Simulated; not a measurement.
**Ti: straining the crystal, uniaxial strain along c**

A series on Ti: uniaxial strain along c, -3 to +3 %; the lengths of a and b and the atoms relax, the angles are held. Wanted: energy, stress and any gap along the series.

Computed with an electronic-structure code (DFT PBEsol, scalar-relativistic, plane waves, PAW, unless a step's input says otherwise).

2 further runs of the same task are left out: 2 set aside as unsound or not needed.

**1. Starting point**

Symmetry: Im-3m, No. 229, cubic system. The conventional cell has a = 3.210 Å, b = 3.210 Å, c = 3.210 Å, α = 90.00°, β = 90.00°, γ = 90.00°. Ti (site symmetry m-3m) has 8 Ti at 2.78 Å as nearest neighbours.

As a file:

```
CELL_PARAMETERS angstrom
3.21023 0.00000 0.00000
0.00000 3.21023 0.00000
0.00000 0.00000 3.21023
ATOMIC_POSITIONS crystal
Ti 0.00000 0.00000 0.00000
Ti 0.50000 0.50000 0.50000
```

The unstrained cell comes from an earlier run at this level (2 atoms, E(σ→0) -4947.5860 eV, gap none (metal)).

**2. At -1.0 %**

input.yaml reads:

```yaml
crystal:
  lattice:
    - [3.2182577061, 0.0, 0.0]
    - [0.0, 3.2182577061, 0.0]
    - [0.0, 0.0, 3.1781298045]
  atoms:
    - { symbol: Ti, position: [0.0, 0.0, 0.0] }
    - { symbol: Ti, position: [0.5, 0.5, 0.5] }
basis:
  ecutwfc: 420
kpoints:
  mp_grid: { grid: [16, 16, 16] }
hamiltonian:
  xc: pbesol
scf:
  occupations: { method: gaussian, width: 0.1 }
output:
  forces: true
  stress: true
  eigenvalues: true
relax:
  adjacent_minimum: "off"
  f_tol: 0.008
  max_steps: 40
  cell: { stress_tol: 0.015, fix: [c, angles] }
```

On the command line:

```bash
> dft run input.yaml --threads 1 --pin off --max-ram 2560MiB --backend cpu --events-out ev --progress --plain --runs-dir out
```

Log (excerpt; [...] marks lines left out):

```text
Warning: RAYON_NUM_THREADS=1 ignored (pool sized by the plan → 1); use --threads N
[...]
Pseudopotentials: kind: paw
Pseudopotential: Ti, paw, valence charge 12, recommended cutoff 420 eV (normal), Ti.paw
Functional definition: PBEsol
[...]
Crystal: 2 atoms, lattice volume = 32.916 Å³
Basis set: ecut = 420 eV, 619 PW (Γ), exchange–correlation on 48×48×48 points (8 copies of the dense FFT grid, shifted against one another)
Bands: 16, of which v1, the nominal top of the filled ones, is band 12 counted from 1 (11 counted from 0)
Symmetry: 32 space group operations
Space group: I4/mmm (ITA 139), of the structure as read, at distance tolerance 3.2e-5 Å
k-points: 405 of 4096
[...]
        0.000000       0.000000      -0.268766
  P = ⅓ Tr σ = -0.0908 GPa (-0.908 kbar)
--- Band table (eV; the first three rows and the last of 405) ---
  k-point 0: bands = ["-42.3911", "-42.1128", "-18.8506", "-18.8506", "-18.8269", "-18.2966", "-18.2964", "-18.2964", "7.7392", "11.4670", "11.5105", "14.7217", "14.8384", "14.8384", "16.6156", "16.7528"]
[...]
--- Relaxed structure (3 steps of the walk, 3 accepted, 1 SCFs on fresh bases) ---
  F+E_penalty+E_count = -4947.59658272 eV   max|allowed force component| = 1.102e-29 eV/Å   (the final SCF, on the basis selected at the relaxed cell)
  cell:  # Å, volume = 33.0895 Å³
    - [3.2267029742008106, 1.685237942881778e-97, 0.0]
    - [1.685237942881778e-97, 3.2267029742008106, 0.0]
    - [0.0, 0.0, 3.1781298045]
  atoms:
    - { symbol: Ti, position: [0.0, 0.0, 0.0] }
    - { symbol: Ti, position: [0.5, 0.5, 0.5] }
```

It took 44 s on 1 thread of Arm Neoverse V2, shared host; peak memory 0.47 GiB.

The steps of the relaxation:

```
step  energy from step 1 (eV/cell)  largest force component (eV/Å)  pressure (GPa)  volume (Å³)
   1                        0.0000                          0.0000            0.51        32.92
   2                       -0.0003                          0.0000           -0.31        33.15
   3                       -0.0003                          0.0000           -0.09        33.09
   4                       -0.0003                          0.0000           -0.09        33.09
```

Step 1 is the start. Step 4 repeats the geometry before it on a plane-wave basis chosen anew for that cell, so its energy need not be comparable with the rows above.

|  | before | after | change |
| --- | --- | --- | --- |
| a (Å) | 3.218 | 3.227 | +0.3 % |
| b (Å) | 3.218 | 3.227 | +0.3 % |
| c (Å) | 3.178 | 3.178 | 0.0 % |
| volume (Å³/atom) | 16.46 | 16.54 | +0.5 % |
| shortest distance (Å) | 2.776 | 2.780 | +0.2 % |
| space group (0.01 Å) | I4/mmm | I4/mmm | same |

Forces and stress were held to the start's 32 operations: a distortion of lower symmetry was not tested.

**3. Variant: xc rpbe, ecutwfc left out**

input.yaml reads:

```yaml
crystal:
  lattice:
    - [3.2267029742, 0.0, 0.0]
    - [0.0, 3.2267029742, 0.0]
    - [0.0, 0.0, 3.1781298045]
  atoms:
    - { symbol: Ti, position: [0.0, 0.0, 0.0] }
    - { symbol: Ti, position: [0.5, 0.5, 0.5] }
kpoints:
  mp_grid: { grid: [16, 16, 16] }
hamiltonian:
  xc: rpbe
scf:
  occupations: { method: gaussian, width: 0.1 }
output:
  forces: true
  eigenvalues: true
  stress: true
```

On the command line:

```bash
> dft run input.yaml --threads 1 --pin off --max-ram 2560MiB --backend cpu --events-out ev --progress --plain --runs-dir out
```

Log (excerpt; [...] marks lines left out):

```text
Warning: RAYON_NUM_THREADS=1 ignored (pool sized by the plan → 1); use --threads N
[...]
[... 2 set-up lines as earlier in the session ...]
Functional definition: RPBE
[...]
Crystal: 2 atoms, lattice volume = 33.089 Å³
Basis set: ecut = 420 eV, 627 PW (Γ), exchange–correlation on 48×48×48 points (8 copies of the dense FFT grid, shifted against one another)
[...]
  atom   2  Ti     0.00000000    -0.00000000     0.00000000
[...]
--- Stress (GPa, compression-positive) ---
        8.281996       0.000000       0.000000
        0.000000       8.281996       0.000000
        0.000000       0.000000       8.015869
  P = ⅓ Tr σ = 8.1933 GPa (81.933 kbar)
--- Band table (eV; the first three rows and the last of 405) ---
  k-point 0: bands = ["-42.5210", "-42.2514", "-18.8096", "-18.8096", "-18.7865", "-18.2688", "-18.2685", "-18.2685", "7.9780", "11.7106", "11.7534", "14.9828", "15.1002", "15.1002", "16.8502", "16.9884"]
[...]
```

Wall time 9.1 s (1 thread of Arm Neoverse V2, shared host); peak memory 0.45 GiB.

| run | ending | energy change | pressure (GPa) | gap (eV) | force (eV/Å) | cycles | time |
| --- | --- | --- | --- | --- | --- | --- | --- |
| step 2 | converged | - | -0.1 | 0.00 | 0.00 | - | 44 s |
| variant | converged | not comparable | 8.2 | 0.00 | 0.00 | 6 | 9.1 s |

A change of functional puts the total energy on another scale; the pressure goes from -0.1 to 8.2 GPa. At this fixed cell a higher pressure means that this functional prefers a larger volume than the reference.

The free axes start from a guess of their response, and the strained ones are held. Atoms start from the nearest strain of the same sign that is done.

**4. Strain +1.0 %**

input.yaml: that of step 2 with these lines changed.

```diff
@@ -2,5 +2,5 @@
   lattice:
-    - [3.2182577061, 0.0, 0.0]
-    - [0.0, 3.2182577061, 0.0]
-    - [0.0, 0.0, 3.1781298045]
+    - [3.2022065454, 0.0, 0.0]
+    - [0.0, 3.2022065454, 0.0]
+    - [0.0, 0.0, 3.242334447]
   atoms:
```

On the command line:

```bash
> dft run input.yaml --threads 1 --pin off --max-ram 2560MiB --backend cpu --events-out ev --progress --plain --runs-dir out
```

Log (excerpt; [...] marks lines left out):

```text
Warning: RAYON_NUM_THREADS=1 ignored (pool sized by the plan → 1); use --threads N
[...]
[... 3 set-up lines as earlier in the session ...]
[...]
Crystal: 2 atoms, lattice volume = 33.247 Å³
Basis set: ecut = 420 eV, 643 PW (Γ), exchange–correlation on 48×48×48 points (8 copies of the dense FFT grid, shifted against one another)
[...]
--- Relaxed structure (3 steps of the walk, 3 accepted, 1 SCFs on fresh bases) ---
  F+E_penalty+E_count = -4947.59660087 eV   max|allowed force component| = 2.169e-30 eV/Å   (the final SCF, on the basis selected at the relaxed cell)
  cell:  # Å, volume = 33.0382 Å³
    - [3.192119659074909, -8.344014556591016e-129, 0.0]
    - [-8.344014556591016e-129, 3.192119659074909, 0.0]
    - [0.0, 0.0, 3.242334447]
  atoms:
    - { symbol: Ti, position: [0.0, 0.0, 0.0] }
    - { symbol: Ti, position: [0.49999999999999994, 0.49999999999999994, 0.49999999999999994] }
```

It took 44 s on 1 thread of Arm Neoverse V2, shared host; peak memory 0.47 GiB.

Relaxation path:

```
step  E - E(step 1) (eV/cell)  largest force component (eV/Å)  pressure (GPa)  volume (Å³)
   1                   0.0000                          0.0000           -0.63        33.25
   2                  -0.0004                          0.0000            0.40        32.95
   3                  -0.0005                          0.0000            0.08        33.04
   4                  -0.0005                          0.0000            0.08        33.04
```

Step 1 is the start. Step 4 repeats the geometry before it on a plane-wave basis chosen anew for that cell, so its energy need not be comparable with the rows above.

|  | before | after | change |
| --- | --- | --- | --- |
| a (Å) | 3.202 | 3.192 | -0.3 % |
| b (Å) | 3.202 | 3.192 | -0.3 % |
| c (Å) | 3.242 | 3.242 | 0.0 % |
| volume (Å³/atom) | 16.62 | 16.52 | -0.6 % |
| shortest distance (Å) | 2.785 | 2.779 | -0.2 % |
| space group (0.01 Å) | I4/mmm | I4/mmm | same |

The run keeps the 32 symmetry operations of the start, so it could not have lowered the symmetry.

**5. The cell strained by -2.0 %**

input.yaml: that of step 4 with these lines changed.

```diff
@@ -2,5 +2,5 @@
   lattice:
-    - [3.2022065454, 0.0, 0.0]
-    - [0.0, 3.2022065454, 0.0]
-    - [0.0, 0.0, 3.242334447]
+    - [3.2262832864, 0.0, 0.0]
+    - [0.0, 3.2262832864, 0.0]
+    - [0.0, 0.0, 3.1460274832]
   atoms:
@@ -20,2 +20,6 @@
   eigenvalues: true
+  write_density: true
+  write_potential: true
+  elf: true
+  volumetric_format: npy
 relax:
```

On the command line:

```bash
> dft run input.yaml --threads 1 --pin off --max-ram 2560MiB --backend cpu --events-out ev --progress --plain --runs-dir out
```

Log (excerpt; [...] marks lines left out):

```text
Warning: RAYON_NUM_THREADS=1 ignored (pool sized by the plan → 1); use --threads N
[...]
[... 3 set-up lines as earlier in the session ...]
[...]
Crystal: 2 atoms, lattice volume = 32.747 Å³
Basis set: ecut = 420 eV, 627 PW (Γ), exchange–correlation on 48×48×48 points (8 copies of the dense FFT grid, shifted against one another)
[...]
--- Relaxed structure (3 steps of the walk, 3 accepted, 1 SCFs on fresh bases) ---
  F+E_penalty+E_count = -4947.59755667 eV   max|allowed force component| = 1.558e-29 eV/Å   (the final SCF, on the basis selected at the relaxed cell)
  cell:  # Å, volume = 33.1396 Å³
    - [3.2455791658472464, 7.273769990194748e-97, 0.0]
    - [7.273769990194748e-97, 3.2455791658472464, 0.0]
    - [0.0, 0.0, 3.1460274832]
  atoms:
    - { symbol: Ti, position: [0.0, 0.0, 0.0] }
    - { symbol: Ti, position: [0.49999999999999994, 0.49999999999999994, 0.5] }
```

It took 48 s on 1 thread of Arm Neoverse V2, shared host; peak memory 0.48 GiB.

Step by step:

| step | energy from step 1 (eV/cell) | largest force component (eV/Å) | pressure (GPa) | volume (Å³) |
| --- | --- | --- | --- | --- |
| 1 | 0.0000 | 0.0000 | 1.11 | 32.75 |
| 2 | -0.0014 | 0.0000 | -0.63 | 33.26 |
| 3 | -0.0015 | 0.0000 | -0.24 | 33.14 |
| 4 | -0.0015 | 0.0000 | -0.24 | 33.14 |

Step 1 is the start. Step 4 repeats the geometry before it on a plane-wave basis chosen anew for that cell, so its energy need not be comparable with the rows above.

|  | before | after | change |
| --- | --- | --- | --- |
| a (Å) | 3.226 | 3.246 | +0.6 % |
| b (Å) | 3.226 | 3.246 | +0.6 % |
| c (Å) | 3.146 | 3.146 | 0.0 % |
| volume (Å³/atom) | 16.37 | 16.57 | +1.2 % |
| shortest distance (Å) | 2.771 | 2.782 | +0.4 % |
| space group (0.01 Å) | I4/mmm | I4/mmm | same |

Forces and stress were held to the start's 32 operations: a distortion of lower symmetry was not tested.

Density in a lattice plane of the grid's cell (edges 3.25 and 3.15 Å, at 0.000 of the third edge), which holds Ti.

Ten even steps from '0' (0.18 e/Å³) to '9' (10.23 e/Å³):
```
998632000000000000023689
876421000000000000012467
554310000000000000001345
222100000000000000000122
000000000000000000000000
000000000000000000000000
000000000000000000000000
000000000000000000000000
000000000000000000000000
000000000000000000000000
000000000000000000000000
000000000000000000000000
000000000000000000000000
000000000000000000000000
000000000000000000000000
222100000000000000000122
554310000000000000001345
876421000000000000012467
998632000000000000023689
998642000000000000024689
```
Columns run along the first of these edges and rows up along the second, over one cell in 24 and 20 even steps from the bottom left corner. Atoms in the plane (fractional): Ti at (0.00, 0.00).

ELF in the same plane.

Values, 12 rows by 12 columns:
```
0.21 0.44 0.61 0.32 0.15 0.34 0.49 0.34 0.15 0.32 0.61 0.44
0.59 0.60 0.46 0.19 0.19 0.42 0.54 0.42 0.19 0.19 0.46 0.60
0.42 0.34 0.19 0.15 0.30 0.51 0.58 0.51 0.30 0.15 0.19 0.34
0.16 0.16 0.19 0.30 0.45 0.54 0.56 0.54 0.45 0.30 0.19 0.16
0.26 0.30 0.40 0.50 0.54 0.53 0.51 0.53 0.54 0.50 0.40 0.30
0.42 0.46 0.54 0.59 0.57 0.52 0.49 0.52 0.57 0.59 0.54 0.46
0.26 0.30 0.40 0.50 0.54 0.53 0.51 0.53 0.54 0.50 0.40 0.30
0.16 0.16 0.19 0.30 0.45 0.54 0.56 0.54 0.45 0.30 0.19 0.16
0.42 0.34 0.19 0.15 0.30 0.51 0.58 0.51 0.30 0.15 0.19 0.34
0.59 0.60 0.46 0.19 0.19 0.42 0.54 0.42 0.19 0.19 0.46 0.60
0.21 0.44 0.61 0.32 0.15 0.34 0.49 0.34 0.15 0.32 0.61 0.44
0.00 0.23 0.61 0.38 0.15 0.30 0.46 0.30 0.15 0.38 0.61 0.23
```
Columns run along the first of these edges and rows up along the second, over one cell in 12 and 12 even steps from the bottom left corner. Atoms in the plane (fractional): Ti at (0.00, 0.00).

Both are smooth fields of the valence electrons: close to the nuclei they are not physical.

The highest ELF values outside the cores: 0.59 between the atoms, 1.8 Å from Ti.

**6. Variant: occupations.method tetrahedron, width left out**

input.yaml reads:

```yaml
crystal:
  lattice:
    - [3.2455791658, 0.0, 0.0]
    - [0.0, 3.2455791658, 0.0]
    - [0.0, 0.0, 3.1460274832]
  atoms:
    - { symbol: Ti, position: [0.0, 0.0, 0.0] }
    - { symbol: Ti, position: [0.5, 0.5, 0.5] }
basis:
  ecutwfc: 420
kpoints:
  mp_grid: { grid: [16, 16, 16] }
hamiltonian:
  xc: pbesol
scf:
  occupations: { method: tetrahedron }
output:
  forces: true
  eigenvalues: true
  stress: true
```

On the command line:

```bash
> dft run input.yaml --threads 1 --pin off --max-ram 2560MiB --backend cpu --events-out ev --progress --plain --runs-dir out
```

Log (excerpt; [...] marks lines left out):

```text
Warning: output.forces, output.stress, relax.cell or npt_langevin: where a Kohn–Sham band that disperses or a degenerate level is filled in part under the method tetrahedron, the forces or the stress that this run publishes need not agree with its energy (scf.occupations.method in the [...]
Warning: RAYON_NUM_THREADS=1 ignored (pool sized by the plan → 1); use --threads N
[...]
[... 3 set-up lines as earlier in the session ...]
[...]
Crystal: 2 atoms, lattice volume = 33.140 Å³
[...]
Fermi energy:    13.744873 eV
[...]
--- Forces (eV/Å), atoms counted from 1 ---
  atom   1  Ti     0.00000000    -0.00000000     0.00000000
  atom   2  Ti     0.00000000     0.00000000    -0.00000000
[...]
--- Stress (GPa, compression-positive) ---
       -0.136726       0.000000       0.000000
        0.000000      -0.136726       0.000000
        0.000000       0.000000      -0.656814
  P = ⅓ Tr σ = -0.3101 GPa (-3.101 kbar)
--- Band table (eV; the first three rows and the last of 405) ---
  k-point 0: bands = ["-42.4205", "-42.1445", "-18.8869", "-18.8869", "-18.8386", "-18.3279", "-18.3277", "-18.3277", "7.7176", "11.4257", "11.5137", "14.6152", "14.8571", "14.8571", "16.5055", "16.7901"]
[...]
```

Run time: 8 s. Hardware: 1 thread of Arm Neoverse V2, shared host; peak memory 0.44 GiB.

| run | ending | energy change | pressure (GPa) | gap (eV) | force (eV/Å) | cycles | time |
| --- | --- | --- | --- | --- | --- | --- | --- |
| step 5 | converged | 0 | -0.2 | 0.00 | 0.00 | - | 48 s |
| variant | converged | -0.3 meV/atom (σ→0) | -0.3 | 0.00 | 0.00 | 5 | 8 s |

Changing the smearing leaves the energy as it was (-0.3 meV/atom).

(Continued in part 2 of 3.)
